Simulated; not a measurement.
# SiO2 (Quartz): a point defect seen from the nuclei (Gd on a Si site), part 3 of 3

Wanted: the field gradients around Gd on a Si site in SiO2 (Quartz), cell charge -1, before and after the neighbours move. The cell is a supercell built from an entry of the Crystallography Open Database (COD). Planned: a single point, then a relaxation, then a check of xc with dispersion.

DFT, PBE, plane-wave PAW, default files, scalar-relativistic, as far as a step names no other.

## Step 4: Settings changed: hamiltonian.xc = r2scan, hamiltonian.dispersion = d4

input.yaml reads:

```yaml
crystal:
  lattice:
    - [-7.3737, 4.2572076799, 5.4091]
    - [7.3737, -4.2572076799, 5.4091]
    - [2.4579, 4.2572076799, -5.4091]
  atoms:
    - { symbol: Gd, position: [0.1666666666, 0.4318166666, 0.26515], spin: 7.0 }
    - { symbol: Si, position: [0.6666666666, 0.9318166666, 0.26515] }
    - { symbol: Si, position: [0.6666666666, 0.4318166666, 0.76515] }
    - { symbol: Si, position: [0.1666666666, 0.9318166666, 0.76515] }
    - { symbol: Si, position: [0.5984833334, 0.3333333334, 0.26515] }
    - { symbol: Si, position: [0.0984833333, 0.8333333334, 0.26515] }
    - { symbol: Si, position: [0.0984833333, 0.3333333334, 0.76515] }
    - { symbol: Si, position: [0.5984833334, 0.8333333334, 0.76515] }
    - { symbol: Si, position: [0.23485, 0.23485, 0.4697] }
    - { symbol: Si, position: [0.73485, 0.73485, 0.4697] }
    - { symbol: Si, position: [0.73485, 0.23485, 0.9697] }
    - { symbol: Si, position: [0.23485, 0.73485, 0.9697] }
    - { symbol: O, position: [0.6476, 0.5136, 0.2802] }
    - { symbol: O, position: [0.1476, 0.0136, 0.2802] }
    - { symbol: O, position: [0.1476, 0.5136, 0.7802] }
    - { symbol: O, position: [0.6476, 0.0136, 0.7802] }
    - { symbol: O, position: [0.4731666666, 0.4000666666, 0.6589] }
    - { symbol: O, position: [0.9731666666, 0.9000666666, 0.6589] }
    - { symbol: O, position: [0.9731666666, 0.4000666666, 0.1589] }
    - { symbol: O, position: [0.4731666666, 0.9000666666, 0.1589] }
    - { symbol: O, position: [0.7007333334, 0.4078333334, 0.5609] }
    - { symbol: O, position: [0.2007333333, 0.9078333334, 0.5609] }
    - { symbol: O, position: [0.2007333333, 0.4078333334, 0.0609] }
    - { symbol: O, position: [0.7007333334, 0.9078333334, 0.0609] }
    - { symbol: O, position: [0.1326, 0.2666, 0.2802] }
    - { symbol: O, position: [0.6326, 0.7666, 0.2802] }
    - { symbol: O, position: [0.6326, 0.2666, 0.7802] }
    - { symbol: O, position: [0.1326, 0.7666, 0.7802] }
    - { symbol: O, position: [0.6857333334, 0.7588333334, 0.6589] }
    - { symbol: O, position: [0.1857333334, 0.2588333334, 0.6589] }
    - { symbol: O, position: [0.1857333334, 0.7588333334, 0.1589] }
    - { symbol: O, position: [0.6857333334, 0.2588333334, 0.1589] }
    - { symbol: O, position: [0.3601666666, 0.6530666666, 0.5609] }
    - { symbol: O, position: [0.8601666666, 0.1530666666, 0.5609] }
    - { symbol: O, position: [0.8601666666, 0.6530666666, 0.0609] }
    - { symbol: O, position: [0.3601666666, 0.1530666666, 0.0609] }
magnetization:
  spin_polarized: true
total_charge: -1
kpoints:
  mp_grid: { grid: [3, 3, 4] }
scf:
  occupations: { method: fermi_dirac, width: 0.01 }
hamiltonian:
  xc: r2scan
  pseudopotentials: { kind: paw }
  dispersion: d4
output:
  forces: true
  stress: true
  populations: true
  efg:
    quadrupole_moments_barn: { Gd: 1.27, O: -0.02558 }
    contact_densities: true
```

On the command line:

```sh
> dft run input.yaml --threads 4 --pin off --max-ram 8192MiB --backend cpu --events-out ev --progress --plain --runs-dir out
```

What it wrote:

```text
Warning: RAYON_NUM_THREADS=4 ignored (pool sized by the plan → 4); use --threads N
Gd: projections on atomic orbitals take those of the free atom [Kr 4d10] 4f7 5s2 5p6 5d1 6s2, of charge +0.00 (hamiltonian.pseudopotentials.projection_atoms); the dataset's partial waves leave at most 2.5e-4 of an orbital's norm unspanned inside its sphere
Gd: output.efg is read without spin–orbit coupling, which moves field gradients at and beside such atoms by some per cent and up to a factor of two; PAW files take it under magnetization.noncollinear and magnetization.spin_orbit
Engine: dft, aarch64-unknown-linux-gnu
Pseudopotentials: kind: paw
Pseudopotential: Gd, paw, valence charge 18, recommended cutoff 500 eV (meta_gga), Gd.paw
Pseudopotential: Si, paw, valence charge 4, recommended cutoff 500 eV (meta_gga), Si.paw
Pseudopotential: O, paw, valence charge 6, recommended cutoff 500 eV (meta_gga), O.paw
Functional definition: r2SCAN
  parameter k0 = 0.174
  parameter k1 = 0.065
  parameter a1 = 4.9479
  exchange = r2scan_x(k0 = k0, k1 = k1, a1 = a1)
  correlation = r2scan_c
Crystal: 36 atoms, lattice volume = 452.798 Å³
Basis set: ecut = 500 eV, 11485 PW (Γ), exchange–correlation on 300×300×216 points (64 copies of the dense FFT grid, shifted against one another)
Bands: 143, of which v1, the nominal top of the filled ones, is band 104 counted from 1 (103 counted from 0)
Symmetry: 1 space group operations
Space group: P1 (ITA 1), of the structure as read, at distance tolerance 7.7e-5 Å
Magnetic group: BNS 1.1 (UNI 1), of the structure as read, at distance tolerance 7.7e-5 Å
k-points: 19 of 36 (time reversal used)
Non-local potential: Gd, projectors of the file, l = 0: 3, l = 1: 2, l = 2: 2, l = 3: 3
Non-local potential: Si, projectors of the file, l = 0: 2, l = 1: 2, l = 2: 2
Non-local potential: O, projectors of the file, l = 0: 2, l = 1: 2, l = 2: 1
PAW form: soft (Blöchl's): semilocal exchange-correlation on the pseudo side does not see the compensation charge
PAW frozen core: Gd, regenerated for the run's functional (the file was generated under x = pbe(κ = 0.804, μ = 0.2195149727645171), c = pbe(β = 0.06672455060314922))
PAW frozen core: Si, regenerated for the run's functional (the file was generated under x = pbe(κ = 0.804, μ = 0.2195149727645171), c = pbe(β = 0.06672455060314922))
PAW frozen core: O, regenerated for the run's functional (the file was generated under x = pbe(κ = 0.804, μ = 0.2195149727645171), c = pbe(β = 0.06672455060314922))
PAW one-centre angular grid: Gd, 2702 points (default); XC on 224 Gauss nodes
PAW one-centre angular grid: Si, 302 points (default); XC on 160 Gauss nodes
PAW one-centre angular grid: O, 302 points (default); XC on 160 Gauss nodes
Initial density: superposition of atomic densities (chi_scale 0.1, normalization cell, long waves kept (reshape's long-wave potential 0.40 eV rms))
Starting moments: Σ|m| = 7 μB on 1 of 36 sites
Initial wavefunctions: pseudopotential atomic-orbital guess
Functional: x = r2scan, c = r2scan; τ floored in thin density (d = 2e-4 eV/Å³)
SCF iter   1: F=—  HF=-30064.770327 eV  |F-HF|=—  |Δ(HF+E_count)|=         —  Δρ=6.47e-2 (↑6.45e-2 ↓6.47e-2)  dr2=9.75e1  dr2_τ=3.08e0  dr2_m=3.61e-1  M=7.000 μB ∫|m|=7.208 μB  β_m=1.00  ethr=3.10e-3  ⟨swp⟩=6.0  Hψ=24106  notcnv=0  defer=402
Mixer restart at iter 1: flushing history
preconditioner: auto → Resta (q_TF=auto, 2.395 Å⁻¹)  ε∞=2.8  [insulator: Δε(μ)=4.129 eV  Ē_g=18.106 eV  σ=0.010 eV  W_gap=1.00  n_scr=104 (ndim 8)  ℏωp=24.6 eV  f_vac=0.004  D(μ)=0.00/eV (n_scr^D=0)  ε∞_Penn≈2.8]
spin=Collinear: Resta preconditioning applied to the charge; magnetization (m = ρ↑ − ρ↓) channel mixes plain (no charge-response kernel on spin).
SCF iter   2: F=—  HF=-30048.355514 eV  |F-HF|=—  |Δ(HF+E_count)|=    1.64e1  Δρ=3.55e-2 (↑3.55e-2 ↓3.55e-2)  dr2=3.56e1  dr2_τ=2.27e-1  dr2_m=1.08e-2  M=7.000 μB ∫|m|=7.162 μB  β_m=1.00  ethr=3.10e-3  ⟨swp⟩=5.0  Hψ=11115  notcnv=0  defer=1370  κ⁻¹=1.0e0(r=1)
[... 10 lines left out ...]
SCF iter  13: F=—  HF=-30043.504643 eV  |F-HF|=—  |Δ(HF+E_count)|=   7.03e-7  Δρ=5.43e-6 (↑5.11e-6 ↓5.43e-6)  dr2=2.64e-7  dr2_τ=7.11e-9  dr2_m=3.11e-9  M=7.000 μB ∫|m|=7.087 μB  β_m=1.00  ethr=9.69e-10  ⟨swp⟩=2.0  Hψ=9367  notcnv=0  defer=1232  κ⁻¹=7.8e-7(r=8)
SCF iter  14: F=—  HF=-30043.504644 eV  |F-HF|=—  |Δ(HF+E_count)|=   3.69e-7  Δρ=4.25e-6 (↑4.25e-6 ↓2.71e-6)  dr2=1.83e-7  dr2_τ=1.78e-9  dr2_m=4.10e-9  M=7.000 μB ∫|m|=7.087 μB  β_m=1.00  ethr=1.28e-10  ⟨swp⟩=2.0  Hψ=9368  notcnv=0  defer=1232  κ⁻¹=4.2e-7(r=8)
SCF iter  15: F=-30043.504644 eV  HF=-30043.504644 eV  |F-HF|=1.59e-8  |Δ(HF+E_count)|=   6.99e-8  Δρ=1.93e-6 (↑1.93e-6 ↓1.65e-6)  dr2=4.68e-8  dr2_τ=2.34e-10  dr2_m=8.20e-10  M=7.000 μB ∫|m|=7.087 μB  ethr=4.83e-11  ⟨swp⟩=14.8  Hψ=39309  notcnv=0
SCF 1 converged in 15 iterations: F = -30043.504644 eV  dr2 = 4.68e-8
this state was not tested for a lower state beside it, because the mixer in use, unlike msr1, does not test its closes by its own steps (another_mixer; see scf.mixing.algorithm and scf.lower_state_search)
SCF converged after 15 iterations
Magnetization: 7.0000 μB (107.0000 up, 100.0000 down)
Absolute magnetization: 7.0857 μB (∫|ρ↑−ρ↓|, with the PAW one-centre terms)
Spin contamination: 0.0147 ħ² per cell (⟨S²⟩ above its minimum at these occupations)
Per-site moments (μB) at R_I (Å): [(5.812115666958299, 0.6630643527520962), (0.00014893310209591627, 0.663064352752096), (0.00014767283659318669, 0.6630643527520962), (2.883073534698333e-5, 0.6630643527520962), (5.046508377612872e-5, 0.663064352751252), (0.00011742412149384011, 0.6630643527512522), (0.002846679340856183, 0.663064352751252), (0.0027163125601319792, 0.6630643527512518), (0.0029158106514920673, 0.6630643527512521), (5.814893509449441e-5, 0.6630643527512518), (0.0027263517814396817, 0.6630643527512519), (4.8919181544277594e-5, 0.6630643527512522), (0.00011486016535090716, 0.6630643527538649), (0.0006363692807696064, 0.6630643527538648), (0.0023918938911885934, 0.6630643527538647), (0.0030246561913963746, 0.6630643527538648), (0.0020252742072450996, 0.6630643527520962), (0.0003529316862677469, 0.6630643527520962), (-0.0015664484726180467, 0.6630643527520962), (0.00014813569909443604, 0.663064352752096), (4.639362717286828e-5, 0.663064352751252), (0.00013035585961476532, 0.6630643527512522), (-0.0008033424545829, 0.663064352751252), (0.0006575360385928684, 0.6630643527512518), (-0.000978590730095339, 0.6630643527512521), (7.368435636330367e-5, 0.6630643527512518), (0.0006412546282184986, 0.6630643527512519), (0.00017537662364629762, 0.6630643527512522), (0.0024445870720465096, 0.6630643527538644), (0.001251905981112287, 0.6630643531441303), (0.001757654234018077, 0.6630643531441304), (0.0005158644190630887, 0.6630643527538642), (-0.0014081796666975698, 0.6630643527520964), (0.0020592708291337016, 0.6630643527520973), (0.00011267690005225155, 0.6630643527520966), (0.0003008943384967698, 0.6630643527520966)]
Free energy (F): -30043.504644 eV
Harris-Foulkes:  -30043.504644 eV  (|F-HF|=1.59e-8)
Internal energy: -30043.504644 eV  (E = F + TS)
E sigma→0 (E₀):  -30043.504644 eV
Fermi energy:    8.657543 eV
--- Per-component energies (eV) ---
[... 18 lines left out ...]
--- Forces (eV/Å), atoms counted from 1 ---
  atom   1  Gd     0.00975631     0.00251873    -0.05334357
  atom   2  Si    -0.16210823    -0.03042469     0.55171525
  atom   3  Si    -0.04160880     0.03280914    -0.55510159
  atom   4  Si     0.00186154    -0.02253256     0.04182424
  atom   5  Si    -0.36322266     0.01012943     0.18038265
  atom   6  Si     0.09063088    -0.03471892     0.24929640
[... 30 lines left out ...]
  max |Σ_I F_I| component: 3.57e-5 eV/Å
--- Stress (GPa, compression-positive) ---
       21.715344       0.012808      -0.006647
        0.012808      21.848651       0.007178
       -0.006647       0.007193      22.223185
  P = ⅓ Tr σ = 21.9291 GPa (219.291 kbar)
--- PAW observables at the nuclei: V_zz in 10²¹ V/m², potentials from the cell's mean, atoms counted from 1 ---
  atom   1  Gd V_zz =    +7.301533   η = 0.1919   by run symmetry: allowed   C_q = +224.2189 MHz
            electrostatic potential = -11776.250227 V   contact ρ = 3980862.213315 e/Å³   contact ρ_s (e/Å³): all electrons +48.421715, valence +127.363888
  atom   2  Si V_zz =    +0.817226   η = 0.5517   by run symmetry: allowed
            electrostatic potential = -1354.757136 V   contact ρ = 12779.883212 e/Å³   contact ρ_s (e/Å³): all electrons +0.010142, valence +0.009954
  atom   3  Si V_zz =    +0.841956   η = 0.6018   by run symmetry: allowed
            electrostatic potential = -1354.634513 V   contact ρ = 12779.911233 e/Å³   contact ρ_s (e/Å³): all electrons +0.009847, valence +0.009667
  atom   4  Si V_zz =    +0.792841   η = 0.5418   by run symmetry: allowed
            electrostatic potential = -1354.433020 V   contact ρ = 12779.861437 e/Å³   contact ρ_s (e/Å³): all electrons +0.002567, valence +0.002526
  atom   5  Si V_zz =    +0.841680   η = 0.8420   by run symmetry: allowed
            electrostatic potential = -1354.518704 V   contact ρ = 12779.893845 e/Å³   contact ρ_s (e/Å³): all electrons +0.003300, valence +0.003245
  atom   6  Si V_zz =    +0.869555   η = 0.2496   by run symmetry: allowed
            electrostatic potential = -1354.599056 V   contact ρ = 12779.958431 e/Å³   contact ρ_s (e/Å³): all electrons +0.011166, valence +0.010929
  atom   7  Si V_zz =    -1.816861   η = 0.1122   by run symmetry: allowed
            electrostatic potential = -1355.764702 V   contact ρ = 12780.790214 e/Å³   contact ρ_s (e/Å³): all electrons +0.144392, valence +0.141977
  atom   8  Si V_zz =    -1.634309   η = 0.5855   by run symmetry: allowed
            electrostatic potential = -1355.730381 V   contact ρ = 12780.752532 e/Å³   contact ρ_s (e/Å³): all electrons +0.140778, valence +0.138420
  atom   9  Si V_zz =    -1.752978   η = 0.3176   by run symmetry: allowed
            electrostatic potential = -1355.756970 V   contact ρ = 12780.878635 e/Å³   contact ρ_s (e/Å³): all electrons +0.151700, valence +0.149087
  atom  10  Si V_zz =    +0.794922   η = 0.4065   by run symmetry: allowed
            electrostatic potential = -1354.560570 V   contact ρ = 12779.870870 e/Å³   contact ρ_s (e/Å³): all electrons +0.003208, valence +0.003163
  atom  11  Si V_zz =    -1.746401   η = 0.7730   by run symmetry: allowed
            electrostatic potential = -1355.695778 V   contact ρ = 12780.787474 e/Å³   contact ρ_s (e/Å³): all electrons +0.144511, valence +0.142055
  atom  12  Si V_zz =    +0.801053   η = 0.7401   by run symmetry: allowed
            electrostatic potential = -1354.609839 V   contact ρ = 12779.855146 e/Å³   contact ρ_s (e/Å³): all electrons +0.001668, valence +0.001647
  atom  13  O  V_zz =    +9.034139   η = 0.2106   by run symmetry: allowed   C_q = -5.5878 MHz
            electrostatic potential = -619.578577 V   contact ρ = 2148.464089 e/Å³   contact ρ_s (e/Å³): all electrons +0.002992, valence +0.003096
  atom  14  O  V_zz =    +8.495319   η = 0.2377   by run symmetry: allowed   C_q = -5.2545 MHz
            electrostatic potential = -619.976424 V   contact ρ = 2148.784256 e/Å³   contact ρ_s (e/Å³): all electrons +0.022021, valence +0.022254
  atom  15  O  V_zz =    +9.080804   η = 0.1155   by run symmetry: allowed   C_q = -5.6167 MHz
            electrostatic potential = -620.057803 V   contact ρ = 2148.498643 e/Å³   contact ρ_s (e/Å³): all electrons +0.058560, valence +0.060962
  atom  16  O  V_zz =    +8.666865   η = 0.2418   by run symmetry: allowed   C_q = -5.3606 MHz
            electrostatic potential = -620.263074 V   contact ρ = 2148.585096 e/Å³   contact ρ_s (e/Å³): all electrons +0.048151, valence +0.052942
  atom  17  O  V_zz =    +8.742084   η = 0.1880   by run symmetry: allowed   C_q = -5.4072 MHz
            electrostatic potential = -619.911186 V   contact ρ = 2148.612241 e/Å³   contact ρ_s (e/Å³): all electrons +0.055024, valence +0.056651
  atom  18  O  V_zz =    +9.038757   η = 0.1896   by run symmetry: allowed   C_q = -5.5907 MHz
            electrostatic potential = -619.581773 V   contact ρ = 2148.520155 e/Å³   contact ρ_s (e/Å³): all electrons +0.011676, valence +0.011823
  atom  19  O  V_zz =    +5.311674   η = 0.0743   by run symmetry: allowed   C_q = -3.2854 MHz
            electrostatic potential = -622.529076 V   contact ρ = 2153.961880 e/Å³   contact ρ_s (e/Å³): all electrons -0.594640, valence -0.576939
  atom  20  O  V_zz =    +9.072854   η = 0.2121   by run symmetry: allowed   C_q = -5.6118 MHz
            electrostatic potential = -619.717422 V   contact ρ = 2148.413829 e/Å³   contact ρ_s (e/Å³): all electrons +0.005051, valence +0.005111
  atom  21  O  V_zz =    +8.961920   η = 0.1844   by run symmetry: allowed   C_q = -5.5431 MHz
            electrostatic potential = -619.557307 V   contact ρ = 2148.462352 e/Å³   contact ρ_s (e/Å³): all electrons +0.001704, valence +0.001716
  atom  22  O  V_zz =    +9.070559   η = 0.2103   by run symmetry: allowed   C_q = -5.6103 MHz
            electrostatic potential = -619.593066 V   contact ρ = 2148.474791 e/Å³   contact ρ_s (e/Å³): all electrons +0.004213, valence +0.004284
  atom  23  O  V_zz =    +5.424729   η = 0.0938   by run symmetry: allowed   C_q = -3.3553 MHz
            electrostatic potential = -622.569968 V   contact ρ = 2153.854552 e/Å³   contact ρ_s (e/Å³): all electrons -0.585010, valence -0.565789
  atom  24  O  V_zz =    +9.087752   η = 0.1250   by run symmetry: allowed   C_q = -5.6210 MHz
            electrostatic potential = -620.149049 V   contact ρ = 2148.487709 e/Å³   contact ρ_s (e/Å³): all electrons +0.013693, valence +0.014593
  atom  25  O  V_zz =    +5.456690   η = 0.0863   by run symmetry: allowed   C_q = -3.3751 MHz
            electrostatic potential = -622.579389 V   contact ρ = 2153.880709 e/Å³   contact ρ_s (e/Å³): all electrons -0.584964, valence -0.566151
  atom  26  O  V_zz =    +9.080342   η = 0.1746   by run symmetry: allowed   C_q = -5.6164 MHz
            electrostatic potential = -619.726029 V   contact ρ = 2148.478197 e/Å³   contact ρ_s (e/Å³): all electrons +0.003354, valence +0.003330
  atom  27  O  V_zz =    +8.973075   η = 0.1212   by run symmetry: allowed   C_q = -5.5500 MHz
            electrostatic potential = -619.982791 V   contact ρ = 2148.484329 e/Å³   contact ρ_s (e/Å³): all electrons +0.012947, valence +0.013851
  atom  28  O  V_zz =    +9.004852   η = 0.2131   by run symmetry: allowed   C_q = -5.5697 MHz
            electrostatic potential = -619.577085 V   contact ρ = 2148.486047 e/Å³   contact ρ_s (e/Å³): all electrons +0.004467, valence +0.004640
  atom  29  O  V_zz =    +8.922965   η = 0.2249   by run symmetry: allowed   C_q = -5.5190 MHz
            electrostatic potential = -619.921878 V   contact ρ = 2148.485282 e/Å³   contact ρ_s (e/Å³): all electrons +0.048917, valence +0.052092
  atom  30  O  V_zz =    +8.555315   η = 0.1897   by run symmetry: allowed   C_q = -5.2916 MHz
            electrostatic potential = -620.359779 V   contact ρ = 2148.672664 e/Å³   contact ρ_s (e/Å³): all electrons +0.023373, valence +0.025207
  atom  31  O  V_zz =    +9.025119   η = 0.1770   by run symmetry: allowed   C_q = -5.5822 MHz
            electrostatic potential = -619.681193 V   contact ρ = 2148.555794 e/Å³   contact ρ_s (e/Å³): all electrons +0.058481, valence +0.059175
  atom  32  O  V_zz =    +8.773015   η = 0.2306   by run symmetry: allowed   C_q = -5.4263 MHz
            electrostatic potential = -619.916468 V   contact ρ = 2148.614631 e/Å³   contact ρ_s (e/Å³): all electrons +0.008534, valence +0.009365
  atom  33  O  V_zz =    +5.318059   η = 0.0671   by run symmetry: allowed   C_q = -3.2893 MHz
            electrostatic potential = -622.556381 V   contact ρ = 2153.935073 e/Å³   contact ρ_s (e/Å³): all electrons -0.591402, valence -0.573472
  atom  34  O  V_zz =    +8.823635   η = 0.1737   by run symmetry: allowed   C_q = -5.4576 MHz
            electrostatic potential = -620.008238 V   contact ρ = 2148.559298 e/Å³   contact ρ_s (e/Å³): all electrons +0.055067, valence +0.056776
  atom  35  O  V_zz =    +8.988037   η = 0.2288   by run symmetry: allowed   C_q = -5.5593 MHz
            electrostatic potential = -619.620809 V   contact ρ = 2148.461328 e/Å³   contact ρ_s (e/Å³): all electrons +0.003533, valence +0.003602
  atom  36  O  V_zz =    +9.115804   η = 0.1676   by run symmetry: allowed   C_q = -5.6383 MHz
            electrostatic potential = -619.562823 V   contact ρ = 2148.470091 e/Å³   contact ρ_s (e/Å³): all electrons +0.009717, valence +0.009861
--- Band table (eV; the first three rows and the last of 38) ---
[... 4 lines left out ...]
--- Löwdin populations: 36 sites ---
  site symbol       q [e]    m [muB]
[... 36 lines left out ...]
  spilling = 0.012526 (of n_electrons = 207.000000)
```

It took 6 min on 4 threads of Arm Neoverse V2, shared host; peak memory 4.3 GiB.

The run ends with gap on the mesh 1.09 eV, largest force 27.612 eV/Å, pressure 21.9 GPa, net moment 7.00 μB.

Against step 2 (V_zz in 10²¹ V/m²; 9 of 36 rows, with the four largest changes of size):

```csv
site,atoms,"V_zz, PBE","V_zz, new settings","η, PBE","η, new settings","m, PBE (μB)","m, new settings (μB)"
Gd,1,6.69,7.30,0.23,0.19,5.70,5.81
O33,33,5.49,5.32,0.05,0.07,0.01,0.00
O19,19,5.49,5.31,0.06,0.07,0.01,0.00
O25,25,5.62,5.46,0.06,0.09,0.01,0.00
O23,23,5.59,5.42,0.06,0.09,0.01,0.00
Si11,11,-1.68,-1.75,0.82,0.77,0.00,0.00
Si9,9,-1.66,-1.75,0.33,0.32,0.00,0.00
Si8,8,-1.56,-1.63,0.64,0.59,0.00,0.00
Si7,7,-1.73,-1.82,0.13,0.11,0.00,0.00
```

The sizes of the gradients above 0.15 moved by 1.7 % in the median, 9 % at the site that moves most (small gradients counted from 0.15; Gd, 6.69 to 7.30). An added dispersion term adds to energy, forces and stress but leaves the density alone.

## Step 5: Results

The summary covers parts 1 to 3.

| quantity | value |
| --- | --- |
| state (step 3) | gap on the mesh 4.12 eV, largest force 0.013 eV/Å, pressure 3.8 GPa, net moment 7.00 μB |
| V_zz by site, step 3 (10²¹ V/m²) | Gd -26.8, O33 4.32, O23 4.76, O25 4.21, O19 3.94, O16 8.51, Si11 -2.14, O15 8.59, … |
| largest C_Q in size, step 3 | 824 MHz, ¹⁵⁵Gd at Gd |
| step 3 (ions relaxed) against step 2 | 9 % in the median, over a factor of two at the site that moves most (small gradients counted from 0.15; Gd, 6.69 to -26.8), with a change of sign at Gd, Si5, Si2 and others |
| step 4 (hamiltonian.xc = r2scan, hamiltonian.dispersion = d4) against step 2, before relaxation | 1.7 % in the median, 9 % at the site that moves most (small gradients counted from 0.15; Gd, 6.69 to 7.30) |

In words: Site Gd (4 O at 2.11–2.15 Å; also 3 O at 2.99–3.23 Å) carries the largest gradient. The cell carries 7 unpaired electrons. Relaxing moved atoms by up to 0.86 Å and single gradients by over a factor of two in size at the worst site (9 % in the median) (gradients over 0.15 counted), so at some sites the starting positions were a poor guide. The defect repeats with the cell of 36 atoms, so it feels its images: sites between two images don't show the values beside a lone defect, and zeros or small values of η there can come from the images' arrangement. O and Si carry a gradient in the pure host already, so the values there aren't the defect's effect alone. A uniform background compensates the cell's charge. The gap, too, lacks spin–orbit coupling.

These are semilocal Kohn-Sham gaps, which aren't the measured quantity. Such gaps usually fall short of the measured ones.
